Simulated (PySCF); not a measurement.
# Ways to converge the SCF of LiBi (triplet), part 2 of 2

PySCF 2.14.0; each run moves one setting of the base script, with the edits that it forces. Earlier steps stand in the parts before.

### 6 Smearing width 0.2 hartree

Run 4 changes smearing width: none → 0.2 hartree.

The input, input.py:

```python
from pyscf import gto, dft, scf

mol = gto.M(
    atom='Li 0 0 0; Bi 0 0 2.745',
    basis='sbkjc',
    ecp={'Li': 'sbkjc', 'Bi': 'sbkjc'},
    charge=0,
    spin=2,
    verbose=4,
)
mf = dft.UKS(mol, xc='o3lyp')
mf = scf.addons.smearing_(mf, sigma=0.2, method='fermi')
mf.kernel()
mf.dip_moment()
print('orbital energies (hartree):', [e[max(0, n-3):n+3].round(4) for e, n in zip(mf.mo_energy, mol.nelec)])
```

Launch:

```console
OMP_NUM_THREADS=1 python input.py
```

The program printed:

```text
PySCF version 2.14.0

[INPUT] verbose = 4
[INPUT] num. atoms = 2
[INPUT] num. electrons = 6
[INPUT] charge = 0
[INPUT] spin (= nelec alpha-beta = 2S) = 2
[INPUT] symmetry False subgroup None
[INPUT] Mole.unit = angstrom
[INPUT] Symbol           X                Y                Z      unit          X                Y                Z       unit  Magmom
[INPUT]  1 Li     0.000000000000   0.000000000000   0.000000000000 AA    0.000000000000   0.000000000000   0.000000000000 Bohr   0.0
[INPUT]  2 Bi     0.000000000000   0.000000000000   2.745000000000 AA    0.000000000000   0.000000000000   5.187298211931 Bohr   0.0

nuclear repulsion = 0.963892916065574
number of shells = 8
number of NR pGTOs = 36
number of NR cGTOs = 16
basis = sbkjc
ecp = {'Li': 'sbkjc', 'Bi': 'sbkjc'}

******** <class 'pyscf.scf.smearing.SmearingUKS'> ********
method = SmearingUKS
initial guess = minao
damping factor = 0
level_shift factor = 0
DIIS = <class 'pyscf.scf.diis.CDIIS'>
diis_start_cycle = 1
diis_space = 8
diis_damp = 0
SCF conv_tol = 1e-09
SCF conv_tol_grad = None
SCF max_cycles = 50
direct_scf = True
direct_scf_tol = 1e-13
number electrons alpha = 4  beta = 2
XC library pyscf.dft.libxc version 7.0.0
    S. Lehtola, C. Steigemann, M. J.T. Oliveira, and M. A.L. Marques.,  SoftwareX 7, 1–5 (2018)
XC functionals = o3lyp
    W.-M. Hoe, A. J. Cohen, and N. C. Handy.,  Chem. Phys. Lett. 341, 319–328 (2001)
    A. J. Cohen and N. C. Handy.,  Mol. Phys. 99, 607 (2001)
radial grids:
    Treutler-Ahlrichs [JCP 102, 346 (1995); DOI:10.1063/1.469408] (M4) radial grids

becke partition: Becke, JCP 88, 2547 (1988); DOI:10.1063/1.454033
pruning grids: <function nwchem_prune>
grids dens level: 3
symmetrized grids: False
atomic radii adjust function: <function treutler_atomic_radii_adjust>
small_rho_cutoff = 0
Set gradient conv threshold to 3.16228e-05
tot grids = 37168
init E= -5.55534536219699
    sigma = 0.2  Optimized mu = -0.326668786998  entropy = 12.9399359357
    Total E(T) = -4.58091999215147  Free energy = -7.16890717929809  E0 = -5.87491358572478
cycle= 1 E= -4.58091999215147  delta_E= 0.974  |g|= 0.368  |ddm|= 1.96
    sigma = 0.2  Optimized mu = -0.537136012632  entropy = 10.369469578
    Total E(T) = -5.15993178655333  Free energy = -7.23382570214524  E0 = -6.19687874434928
cycle= 2 E= -5.15993178655333  delta_E= -0.579  |g|= 0.248  |ddm|= 1.18
    sigma = 0.2  Optimized mu = -0.452461478116  entropy = 11.6311920808
    Total E(T) = -4.99011795592408  Free energy = -7.31635637208388  E0 = -6.15323716400398
cycle= 3 E= -4.99011795592408  delta_E= 0.17  |g|= 0.0129  |ddm|= 0.485
    sigma = 0.2  Optimized mu = -0.44781004672  entropy = 11.6778045725
    Total E(T) = -4.98097556869777  Free energy = -7.31653648319887  E0 = -6.14875602594832
cycle= 4 E= -4.98097556869777  delta_E= 0.00914  |g|= 0.00186  |ddm|= 0.0231
    sigma = 0.2  Optimized mu = -0.447273614019  entropy = 11.6852405872
    Total E(T) = -4.97949141531469  Free energy = -7.31653953276296  E0 = -6.14801547403883
cycle= 5 E= -4.97949141531469  delta_E= 0.00148  |g|= 0.000276  |ddm|= 0.00379
    sigma = 0.2  Optimized mu = -0.44734419995  entropy = 11.6840362542
    Total E(T) = -4.97973236554534  Free energy = -7.31653961637874  E0 = -6.14813599096204
cycle= 6 E= -4.97973236554534  delta_E= -0.000241  |g|= 3.14e-05  |ddm|= 0.000532
    sigma = 0.2  Optimized mu = -0.447340655881  entropy = 11.684143597
    Total E(T) = -4.97971089794834  Free energy = -7.31653961734687  E0 = -6.1481252576476
cycle= 7 E= -4.97971089794834  delta_E= 2.15e-05  |g|= 6.87e-07  |ddm|= 5.23e-05
    sigma = 0.2  Optimized mu = -0.447340317184  entropy = 11.6841464606
    Total E(T) = -4.9797103252353  Free energy = -7.31653961734738  E0 = -6.14812497129134
cycle= 8 E= -4.9797103252353  delta_E= 5.73e-07  |g|= 1.3e-08  |ddm|= 1.41e-06
    sigma = 0.2  Optimized mu = -0.447340315303  entropy = 11.6841464739
    Total E(T) = -4.97971032256481  Free energy = -7.31653961734738  E0 = -6.1481249699561
cycle= 9 E= -4.97971032256481  delta_E= 2.67e-09  |g|= 9.47e-09  |ddm|= 7.1e-09
    sigma = 0.2  Optimized mu = -0.447340310919  entropy = 11.6841465069
    Total E(T) = -4.97971031596422  Free energy = -7.31653961734738  E0 = -6.1481249666558
cycle= 10 E= -4.97971031596422  delta_E= 6.6e-09  |g|= 2.83e-09  |ddm|= 1.78e-08
    sigma = 0.2  Optimized mu = -0.447340320016  entropy = 11.6841463462
    Total E(T) = -4.97971034811342  Free energy = -7.31653961734738  E0 = -6.1481249827304
cycle= 11 E= -4.97971034811342  delta_E= -3.21e-08  |g|= 4.3e-08  |ddm|= 7.34e-08
    sigma = 0.2  Optimized mu = -0.447340323086  entropy = 11.6841463446
    Total E(T) = -4.97971034842341  Free energy = -7.31653961734738  E0 = -6.1481249828854
cycle= 12 E= -4.97971034842341  delta_E= -3.1e-10  |g|= 4.14e-08  |ddm|= 9.63e-09
    sigma = 0.2  Optimized mu = -0.447340301842  entropy = 11.6841466486
    Total E(T) = -4.97971028762848  Free energy = -7.31653961734738  E0 = -6.14812495248793
Extra cycle  E= -4.97971028762848  delta_E= 6.08e-08  |g|= 3.29e-08  |ddm|= 1.38e-07
converged SCF energy = -4.97971028762848  <S^2> = -1.4210855e-14  2S+1 = 1
Dipole moment(X, Y, Z, Debye):  0.00000, -0.00000,  9.94321
orbital energies (hartree): [array([-0.3607, -0.3384, -0.3384, -0.1007, -0.0558, -0.0558]), array([-0.7566, -0.3607, -0.3384, -0.3384, -0.1007])]
```

Wall time 1.3 s (1 thread of Intel Xeon 6975P-C, shared host).

The smearing width (0.2 hartree) was meant as a poor choice, so the numbers below may not describe LiBi (triplet) as the base run means it. Outcome: E(SCF) = -4.979710 Eh, 12 cycles, ⟨S²⟩ = 0.000, μ = 9.94 D (reversed against the base).

Smearing with one chemical potential does not keep the typed spin. The energy is that at the smeared occupations, without the entropy term. Smearing with one chemical potential need not keep the typed spin, and ⟨S²⟩ has no meaning at fractional occupations. Both spins end with the same levels: the smearing has lost the typed open shell.

### 7 Convergence threshold 1e-11 hartree

Run 5 changes convergence threshold: default → 1e-11 hartree.

The input, input.py:

```python
from pyscf import gto, dft

mol = gto.M(
    atom='Li 0 0 0; Bi 0 0 2.745',
    basis='sbkjc',
    ecp={'Li': 'sbkjc', 'Bi': 'sbkjc'},
    charge=0,
    spin=2,
    verbose=4,
)
mf = dft.UKS(mol, xc='o3lyp')
mf.conv_tol = 1e-11
mf.kernel()
mf.dip_moment()
print('orbital energies (hartree):', [e[max(0, n-3):n+3].round(4) for e, n in zip(mf.mo_energy, mol.nelec)])
```

Launch:

```console
OMP_NUM_THREADS=1 python input.py
```

The program printed:

```text
PySCF version 2.14.0

[INPUT] verbose = 4
[INPUT] num. atoms = 2
[INPUT] num. electrons = 6
[INPUT] charge = 0
[INPUT] spin (= nelec alpha-beta = 2S) = 2
[INPUT] symmetry False subgroup None
[INPUT] Mole.unit = angstrom
[INPUT] Symbol           X                Y                Z      unit          X                Y                Z       unit  Magmom
[INPUT]  1 Li     0.000000000000   0.000000000000   0.000000000000 AA    0.000000000000   0.000000000000   0.000000000000 Bohr   0.0
[INPUT]  2 Bi     0.000000000000   0.000000000000   2.745000000000 AA    0.000000000000   0.000000000000   5.187298211931 Bohr   0.0

nuclear repulsion = 0.963892916065574
number of shells = 8
number of NR pGTOs = 36
number of NR cGTOs = 16
basis = sbkjc
ecp = {'Li': 'sbkjc', 'Bi': 'sbkjc'}

******** <class 'pyscf.dft.uks.UKS'> ********
method = UKS
initial guess = minao
damping factor = 0
level_shift factor = 0
DIIS = <class 'pyscf.scf.diis.CDIIS'>
diis_start_cycle = 1
diis_space = 8
diis_damp = 0
SCF conv_tol = 1e-11
SCF conv_tol_grad = None
SCF max_cycles = 50
direct_scf = True
direct_scf_tol = 1e-13
number electrons alpha = 4  beta = 2
XC library pyscf.dft.libxc version 7.0.0
    S. Lehtola, C. Steigemann, M. J.T. Oliveira, and M. A.L. Marques.,  SoftwareX 7, 1–5 (2018)
XC functionals = o3lyp
    W.-M. Hoe, A. J. Cohen, and N. C. Handy.,  Chem. Phys. Lett. 341, 319–328 (2001)
    A. J. Cohen and N. C. Handy.,  Mol. Phys. 99, 607 (2001)
radial grids:
    Treutler-Ahlrichs [JCP 102, 346 (1995); DOI:10.1063/1.469408] (M4) radial grids

becke partition: Becke, JCP 88, 2547 (1988); DOI:10.1063/1.454033
pruning grids: <function nwchem_prune>
grids dens level: 3
symmetrized grids: False
atomic radii adjust function: <function treutler_atomic_radii_adjust>
small_rho_cutoff = 0
Set gradient conv threshold to 3.16228e-06
tot grids = 37168
init E= -5.55534536219699
[... the frontier-level lines of each cycle are left out ...]

cycle= 1 E= -5.69208759024791  delta_E= -0.137  |g|= 0.0285  |ddm|= 1.28
cycle= 2 E= -5.69381312030723  delta_E= -0.00173  |g|= 0.0199  |ddm|= 0.288
cycle= 3 E= -5.69463867781168  delta_E= -0.000826  |g|= 0.00495  |ddm|= 0.107
cycle= 4 E= -5.69471479551383  delta_E= -7.61e-05  |g|= 0.00108  |ddm|= 0.0312
cycle= 5 E= -5.69472181925163  delta_E= -7.02e-06  |g|= 0.00032  |ddm|= 0.0112
cycle= 6 E= -5.69472280767556  delta_E= -9.88e-07  |g|= 4.55e-05  |ddm|= 0.00543
cycle= 7 E= -5.69472282168935  delta_E= -1.4e-08  |g|= 2.7e-06  |ddm|= 0.000627
cycle= 8 E= -5.69472282173742  delta_E= -4.81e-11  |g|= 1.18e-07  |ddm|= 3.67e-05
cycle= 9 E= -5.69472282173747  delta_E= -4.97e-14  |g|= 6.94e-09  |ddm|= 1.22e-06
Extra cycle  E= -5.69472282173747  delta_E= 6.22e-15  |g|= 2.57e-09  |ddm|= 5.82e-08
converged SCF energy = -5.69472282173747  <S^2> = 2.0098475  2S+1 = 3.0065579
Dipole moment(X, Y, Z, Debye): -0.00000,  0.00000, -6.08656
orbital energies (hartree): [array([-0.1713, -0.166 , -0.166 , -0.0649, -0.017 , -0.017 ]), array([-0.4703, -0.1515, -0.0902, -0.0902, -0.0621])]
```

Wall time 1 s (1 thread of Intel Xeon 6975P-C, shared host).

Result: E(SCF) = -5.694723 Eh (no change), 9 cycles, ⟨S²⟩ = 2.010, μ = 6.09 D.

### 8 All runs together

This closing draws on all 2 parts.

```tsv
run	E(SCF) (hartree)	from base (eV)	cycles	gap, α spin (eV)	SCF dipole (D)
base	-5.694723	0	8	2.75	6.09
damping 0.5	-5.694723	0.0000	11	2.75	6.09
convergence threshold 1e-16 hartree	-5.694723	0.0000	17	2.75	6.09
smearing width 0.01 hartree	-5.652331	not comparable	9	n/a	6.07
smearing width 0.2 hartree (poor choice)	-4.979710	not comparable	12	n/a	9.94
convergence threshold 1e-11 hartree	-5.694723	0.0000	9	2.75	6.09
```

Wall time on 1 thread of Intel Xeon 6975P-C, shared host, start-up included: base 0.94 s; damping 0.5 1 s; convergence threshold 1e-16 hartree 1.2 s; smearing width 0.01 hartree 0.99 s; smearing width 0.2 hartree (poor choice) 1.3 s; convergence threshold 1e-11 hartree 1 s.

Distance from each run's final energy (log10 hartree) by cycle:

```tsv
run	cycle 1	cycle 2	cycle 3	cycle 5	cycle 8	cycle 12
base	-2.6	-3.0	-4.1	-6.0	< -11	done
damping 0.5	-2.6	-3.2	-3.6	-4.4	-5.7	done
convergence threshold 1e-16 hartree	-2.6	-3.0	-4.1	-6.0	< -11	< -11
smearing width 0.01 hartree	-2.5	-2.6	-4.8	-6.5	-9.7	done
smearing width 0.2 hartree (poor choice)	-0.4	-0.7	-2.0	-3.7	-7.4	-7.2
convergence threshold 1e-11 hartree	-2.6	-3.0	-4.1	-6.0	< -11	done
```

**Reading.** With damping 0.5 or convergence threshold 1e-16 hartree or convergence threshold 1e-11 hartree the SCF ends at the base energy. The base needs 8 cycles and the run with damping 0.5 needs 11. Rows marked «poor choice» come from settings spoiled on purpose.
